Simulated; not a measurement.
# InAs: energy over the lattice constants a and c, part 2 of 2

How does the energy of InAs (P6_3mc, No. 186; 4 atoms in the cell) change over two coordinates at once? A grid of runs gives the map.

DFT LDA, scalar-relativistic, plane waves, PAW. The steps go on from the part before.

### Step 10. The run at (4.449 Å, 6.872 Å)

File input.yaml:

```yaml
crystal:
  lattice:
    - [4.4487, 0.0, 0.0]
    - [-2.22435, 3.8526872138, 0.0]
    - [0.0, 0.0, 6.872]
  atoms:
    - { symbol: In, position: [0.6666666667, 0.3333333333, 0.5005961501] }
    - { symbol: In, position: [0.3333333333, 0.6666666667, 0.0005961501] }
    - { symbol: As, position: [0.6666666667, 0.3333333333, 0.8749038499] }
    - { symbol: As, position: [0.3333333333, 0.6666666667, 0.3749038499] }
basis:
  ecutwfc: 420
kpoints:
  mp_grid: { grid: [12, 12, 6] }
hamiltonian:
  xc: lda
  pseudopotentials: { kind: paw, paw: { folder: soft_1 } }
scf:
  occupations: { method: gaussian, width: 0.15 }
output:
  forces: true
  stress: true
  eigenvalues: true
```

Launch:

```console
> dft run input.yaml --threads 2 --pin off --max-ram 4096MiB --backend cpu --events-out ev --progress --plain --runs-dir out
```

The program printed, cut to the lines that bear on the results:

```text
[...]
SCF converged after 8 iterations
Free energy (F): -20462.364456 eV
[...]
E sigma→0 (E₀):  -20462.363986 eV
Entropy (-TS):   -0.000942 eV (-0.235 meV/atom)
Fermi energy:    6.657539 eV
[...]
--- Forces (eV/Å), atoms counted from 1 ---
  atom   1  In     0.00000000    -0.00000000    -0.51309963
  atom   2  In     0.00000000     0.00000000    -0.51309963
  atom   3  As    -0.00000000     0.00000000     0.51309859
  atom   4  As    -0.00000000     0.00000000     0.51309859
[...]
--- Stress (GPa, compression-positive) ---
       -5.630116       0.000000      -0.000000
        0.000000      -5.630116       0.000000
       -0.000000       0.000000       1.164028
  P = ⅓ Tr σ = -3.3654 GPa (-33.654 kbar)
--- Band table (eV; the first three rows and the last of 76) ---
[...]
```

Run time: 17 s. Hardware: 2 threads of Arm Neoverse V1, shared host; peak memory 0.47 GiB.

On the map this point reads 52 meV/atom.

### Step 11. Grid point (4.052 Å, 7.221 Å)

input.yaml: that of step 10 with these lines changed.

```diff
@@ -2,5 +2,5 @@
   lattice:
-    - [4.4487, 0.0, 0.0]
-    - [-2.22435, 3.8526872138, 0.0]
-    - [0.0, 0.0, 6.872]
+    - [4.052, 0.0, 0.0]
+    - [-2.026, 3.5091349361, 0.0]
+    - [0.0, 0.0, 7.2214]
   atoms:
```

Launch:

```console
> dft run input.yaml --threads 2 --pin off --max-ram 4096MiB --backend cpu --events-out ev --progress --plain --runs-dir out
```

The program printed, cut to the lines that bear on the results:

```text
Warning: <dir> the record states the generating functional pbe (its physics header spells it `PBE`), which answers neither for hamiltonian.xc's functional nor for the lda family's — results may be inconsistent (PPs are generated against a specific XC)
[...]
Warning: RAYON_NUM_THREADS=2 ignored (pool sized by the plan → 2); use --threads N
[...]
[... 4 set-up lines as earlier in the session ...]
[...]
Crystal: 4 atoms, lattice volume = 102.681 Å³
Basis set: ecut = 420 eV, 2005 PW (Γ)
Bands: 34, of which v1, the nominal top of the filled ones, is band 28 counted from 1 (27 counted from 0)
[... 1 set-up line as earlier in the session ...]
Space group: P63mc (ITA 186), of the structure as read, at distance tolerance 4.7e-5 Å
k-points: 76 of 864 (time reversal used)
[...]
SCF iter   1: F=—  HF=-20462.584247 eV  |F-HF|=—  |Δ(HF+E_count)|=         —  Δρ=3.07e-2  dr2=9.00e-1  ethr=3.10e-3  ⟨swp⟩=6.1  Hψ=11098  notcnv=0
[...]
SCF iter   8: F=-20462.281249 eV  HF=-20462.281249 eV  |F-HF|=1.16e-8  |Δ(HF+E_count)|=   4.15e-7  Δρ=4.30e-6  dr2=2.32e-8  ethr=1.79e-10  ⟨swp⟩=7.9  Hψ=11254  notcnv=0
[...]
SCF converged after 8 iterations
Free energy (F): -20462.281249 eV
[...]
E sigma→0 (E₀):  -20462.281028 eV
Entropy (-TS):   -0.000441 eV (-0.110 meV/atom)
Fermi energy:    8.616165 eV
[...]
--- Forces (eV/Å), atoms counted from 1 ---
  atom   1  In     0.00000000    -0.00000000     0.78490156
  atom   2  In     0.00000000     0.00000000     0.78490156
  atom   3  As    -0.00000000    -0.00000000    -0.78488805
  atom   4  As     0.00000000    -0.00000000    -0.78488805
[...]
--- Stress (GPa, compression-positive) ---
        8.918549       0.000000       0.000000
       -0.000000       8.918549       0.000000
        0.000000       0.000000      -2.448870
  P = ⅓ Tr σ = 5.1294 GPa (51.294 kbar)
--- Band table (eV; the first three rows and the last of 76) ---
[...]
```

Run time: 14 s. Hardware: 2 threads of Arm Neoverse V1, shared host; peak memory 0.45 GiB.

On the map this point reads 72 meV/atom.

### Step 12. The map

49 points were computed. Energies in meV/atom, from the relaxed crystal:

```csv
"lattice constant c (Å) ↓, lattice constant a (and b) (Å) →",3.953,4.052,4.151,4.250,4.350,4.449,4.548
7.338,172,81,35,26,46,88,148
7.221,167,72,24,12,30,71,130
7.105,167,69,17,3,19,59,116
6.988,173,71,16,0,14,52,108
6.872,187,80,23,4,16,52,106
6.755,208,98,37,16,25,59,112
6.639,240,126,62,37,45,77,128
```

On the same grid, band gap on the k-mesh (eV):

| lattice constant c (Å) ↓, lattice constant a (and b) (Å) → | 3.953 | 4.052 | 4.151 | 4.250 | 4.350 | 4.449 | 4.548 |
| --- | --- | --- | --- | --- | --- | --- | --- |
| 7.338 | 0.00 | 0.00 | 0.00 | 0.00 | 0.00 | 0.00 | 0.00 |
| 7.221 | 0.00 | 0.00 | 0.00 | 0.00 | 0.00 | 0.00 | 0.00 |
| 7.105 | 0.00 | 0.00 | 0.00 | 0.00 | 0.00 | 0.00 | 0.00 |
| 6.988 | 0.00 | 0.00 | 0.00 | 0.00 | 0.00 | 0.00 | 0.00 |
| 6.872 | 0.26 | 0.16 | 0.00 | 0.00 | 0.00 | 0.00 | 0.00 |
| 6.755 | 0.43 | 0.30 | 0.00 | 0.00 | 0.00 | 0.00 | 0.00 |
| 6.639 | 0.60 | 0.44 | 0.22 | 0.00 | 0.00 | 0.00 | 0.00 |

The largest force on an atom (eV/Å) at each point:

| lattice constant c (Å) ↓, lattice constant a (and b) (Å) → | 3.953 | 4.052 | 4.151 | 4.250 | 4.350 | 4.449 | 4.548 |
| --- | --- | --- | --- | --- | --- | --- | --- |
| 7.338 | 1.25 | 0.82 | 0.50 | 0.27 | 0.10 | 0.02 | 0.09 |
| 7.221 | 1.22 | 0.79 | 0.46 | 0.21 | 0.04 | 0.09 | 0.17 |
| 7.105 | 1.17 | 0.72 | 0.38 | 0.13 | 0.06 | 0.19 | 0.28 |
| 6.988 | 1.07 | 0.61 | 0.26 | 0.00 | 0.19 | 0.33 | 0.43 |
| 6.872 | 0.93 | 0.46 | 0.10 | 0.17 | 0.37 | 0.51 | 0.62 |
| 6.755 | 0.74 | 0.26 | 0.11 | 0.39 | 0.60 | 0.75 | 0.86 |
| 6.639 | 0.48 | 0.01 | 0.39 | 0.67 | 0.89 | 1.05 | 1.16 |

### Step 13. Summary of results

This closing draws on all 2 parts.

| quantity | value |
| --- | --- |
| lowest point | (4.250 Å, 6.988 Å), 0 meV/atom |
| highest computed point | (3.953 Å, 6.639 Å), 240 meV/atom above the lowest |
| band gap on the k-mesh (eV) | 0.00 at (3.953 Å, 6.988 Å) to 0.60 at (3.953 Å, 6.639 Å); 0.00 at the lowest point |
| largest force on an atom (eV/Å) | 0.00 at (4.250 Å, 6.988 Å) to 1.25 at (3.953 Å, 7.338 Å); 0.00 at the lowest point |
| time for all points | 13 min on 2 threads, shared host |

The lowest computed point is at (4.250 Å, 6.988 Å), which is the relaxed crystal itself. No other kind of well shows on this grid. The highest computed point, (3.953 Å, 6.639 Å), lies 240 meV/atom above the lowest. Round the minimum the valley is somewhat tilted: raising lattice constant a (and b) shifts the best value of lattice constant c downwards (coupling k₁₂/√(k₁₁k₂₂) about 0.2). The gap closes in part of the range.

These are semilocal Kohn-Sham gaps, which aren't the measured quantity. Such gaps usually fall short of the measured ones. Spin-orbit coupling is left out, though the cell holds In; it can move the gap.
